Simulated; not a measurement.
**Nudged elastic band run: SiW₁₂C₁₂F₄**

input.yaml

```yaml
crystal:
  lattice:
    - [5.69296, 0.0, 0.0]
    - [-2.84648, 4.930248, 0.0]
    - [0.0, 0.0, 19.98855]
  atoms:
    - { symbol: W, position: [0.0, 0.0, 0.0500286] }
    - { symbol: C, position: [0.3333333, 0.1666667, 0.1199542] }
    - { symbol: W, position: [5.17e-06, 3.792e-05, 0.19170491] }
    - { symbol: C, position: [0.33335496, 0.16675525, 0.26101109] }
    - { symbol: W, position: [-5.3e-06, 4.997e-05, 0.33690944] }
    - { symbol: C, position: [0.33328075, 0.16648716, 0.39310859] }
    - { symbol: W, position: [0.0, 0.5, 0.0500286] }
    - { symbol: C, position: [0.3333333, 0.6666667, 0.1199542] }
    - { symbol: W, position: [-4.83e-06, 0.50001513, 0.19170138] }
    - { symbol: C, position: [0.33335553, 0.66669707, 0.2610017] }
    - { symbol: W, position: [-1.247e-05, 0.50007594, 0.33689118] }
    - { symbol: C, position: [0.33318424, 0.66682727, 0.39311091] }
    - { symbol: W, position: [0.5, 0.0, 0.0500286] }
    - { symbol: C, position: [0.8333333, 0.1666667, 0.1199542] }
    - { symbol: W, position: [0.50001195, 3.241e-05, 0.19169817] }
    - { symbol: C, position: [0.83333802, 0.16670646, 0.26098278] }
    - { symbol: W, position: [0.50000429, 4.762e-05, 0.33687545] }
    - { symbol: C, position: [0.8333095, 0.16677072, 0.39306375] }
    - { symbol: W, position: [0.5, 0.5, 0.0500286] }
    - { symbol: C, position: [0.8333333, 0.6666667, 0.1199542] }
    - { symbol: W, position: [0.49999632, 0.50001999, 0.19170769] }
    - { symbol: C, position: [0.83330379, 0.66670232, 0.26101096] }
    - { symbol: W, position: [0.50000938, 0.50007716, 0.33694666] }
    - { symbol: C, position: [0.83352295, 0.66679359, 0.39314847] }
    - { symbol: Si, position: [0.56198604, 0.63057956, 0.58145856] }
    - { symbol: F, position: [0.56889337, 0.88369039, 0.54827563] }
    - { symbol: F, position: [0.30201418, 0.36364916, 0.55834174] }
    - { symbol: F, position: [0.82299805, 0.61915362, 0.56168358] }
    - { symbol: F, position: [0.55408063, 0.65569268, 0.65969113] }
basis:
  ecutwfc: 420.0
kpoints:
  mp_grid: { grid: [3, 3, 1] }
hamiltonian:
  xc: pbesol
  pseudopotentials: { kind: paw, paw: { folder: soft_1 } }
scf:
  occupations: { method: fermi_dirac, width: 0.1 }
  lower_state_search: "off"
neb:
  images: 5
  f_tol: 0.03
  initial_path: idpp
  max_iterations: 35
  constraints: [{ sites: [0, 1, 6, 7, 12, 13, 18, 19] }]
  final_atoms:
    - { symbol: W, position: [0.0, 0.0, 0.0500286] }
    - { symbol: C, position: [0.3333333, 0.1666667, 0.1199542] }
    - { symbol: W, position: [1.195e-05, 3.241e-05, 0.19169817] }
    - { symbol: C, position: [0.33333802, 0.16670646, 0.26098278] }
    - { symbol: W, position: [4.29e-06, 4.762e-05, 0.33687545] }
    - { symbol: C, position: [0.3333095, 0.16677072, 0.39306375] }
    - { symbol: W, position: [0.0, 0.5, 0.0500286] }
    - { symbol: C, position: [0.3333333, 0.6666667, 0.1199542] }
    - { symbol: W, position: [-3.68e-06, 0.50001999, 0.19170769] }
    - { symbol: C, position: [0.33330379, 0.66670232, 0.26101096] }
    - { symbol: W, position: [9.38e-06, 0.50007716, 0.33694666] }
    - { symbol: C, position: [0.33352295, 0.66679359, 0.39314847] }
    - { symbol: W, position: [0.5, 0.0, 0.0500286] }
    - { symbol: C, position: [0.8333333, 0.1666667, 0.1199542] }
    - { symbol: W, position: [0.50000517, 3.792e-05, 0.19170491] }
    - { symbol: C, position: [0.83335496, 0.16675525, 0.26101109] }
    - { symbol: W, position: [0.4999947, 4.997e-05, 0.33690944] }
    - { symbol: C, position: [0.83328075, 0.16648716, 0.39310859] }
    - { symbol: W, position: [0.5, 0.5, 0.0500286] }
    - { symbol: C, position: [0.8333333, 0.6666667, 0.1199542] }
    - { symbol: W, position: [0.49999517, 0.50001513, 0.19170138] }
    - { symbol: C, position: [0.83335553, 0.66669707, 0.2610017] }
    - { symbol: W, position: [0.49998753, 0.50007594, 0.33689118] }
    - { symbol: C, position: [0.83318424, 0.66682727, 0.39311091] }
    - { symbol: Si, position: [1.06198604, 0.63057956, 0.58145856] }
    - { symbol: F, position: [1.06889337, 0.88369039, 0.54827563] }
    - { symbol: F, position: [0.80201418, 0.36364916, 0.55834174] }
    - { symbol: F, position: [1.32299805, 0.61915362, 0.56168358] }
    - { symbol: F, position: [1.05408063, 0.65569268, 0.65969113] }
  order_check: true
```

Command:

```bash
$ dft run input.yaml --threads 4 --pin off --max-ram 10240MiB --backend cpu --events-out ev --progress --plain --runs-dir out
```

Output, in part (warnings, iteration lines):

```
NEB end point (image 0): max|allowed force component| = 2.088e-2 eV/Å (the criterion of neb.relax_end_points is 1.000e-2)
NEB end point (image 6): max|allowed force component| = 2.088e-2 eV/Å (the criterion of neb.relax_end_points is 1.000e-2)
NEB iter   1: max|band force component| = 7.315e0 eV/Å  barrier→ = 0.9370 eV  barrier← = 0.9370 eV  Δτ_max = 0.1012 Å  (98 SCF iters)
NEB iter   2: max|band force component| = 5.150e0 eV/Å  barrier→ = 0.3623 eV  barrier← = 0.3623 eV  Δτ_max = 0.1806 Å  (44 SCF iters)
NEB iter   3: max|band force component| = 7.445e0 eV/Å  barrier→ = 0.5380 eV  barrier← = 0.5380 eV  Δτ_max = 0.0888 Å  (48 SCF iters)
NEB iter   4: max|band force component| = 1.305e0 eV/Å  barrier→ = 0.0433 eV  barrier← = 0.0433 eV  Δτ_max = 0.0245 Å  (46 SCF iters)
NEB iter   5: max|band force component| = 4.901e-1 eV/Å  barrier→ = 0.0038 eV  barrier← = 0.0038 eV  CI = image 3  Δτ_max = 0.0206 Å  (36 SCF iters)
NEB iter   6: max|band force component| = 5.785e-2 eV/Å  barrier→ = 0.0006 eV  barrier← = 0.0006 eV  CI = image 4  Δτ_max = 0.0143 Å  (35 SCF iters)
NEB iter   7: max|band force component| = 4.353e-2 eV/Å  barrier→ = 0.0005 eV  barrier← = 0.0005 eV  CI = image 5  Δτ_max = 0.0537 Å  (31 SCF iters)
NEB iter   8: max|band force component| = 1.444e-2 eV/Å  barrier→ = 0.0003 eV  barrier← = 0.0003 eV  CI = image 5  CI's point: of a kind that is not told: the force calls were inconclusive, a negative curvature could not be distinguished from the path's own, the only one lies far off the path, or fixed occupations may fill a level only in part  Δτ_max = 0.0000 Å  (401 SCF iters)
```

The run converged. The top lies less than 8 meV above the higher end, about what the thresholds resolve: the motion is nearly free. By the program's own check the climbing image is of a kind that is not told: the force calls were inconclusive, a negative curvature could not be distinguished from the path's own, the only one lies far off the path, or fixed occupations may fill a level only in part (lowest curvatures found: -0.00 and 0.01 eV/Å²). Limits of this set-up: coarse k mesh, slab without dipole correction, no dispersion correction for a molecule that may bind weakly, PAW files made for another functional, a typed lattice constant that wasn't relaxed here.

Final band:

| image | path coordinate (Å) | energy (eV) |
| --- | --- | --- |
| 0 | 0.00 | 0.000 |
| 1 | 1.07 | -0.001 |
| 2 | 2.14 | 0.000 |
| 3 | 3.20 | 0.000 |
| 4 | 4.27 | 0.000 |
| 5 | 5.34 | 0.000 |
| 6 | 6.42 | 0.000 |

The run took 30 min on 4 threads of Arm Neoverse V1 (shared host), peak memory 4.1 GiB.
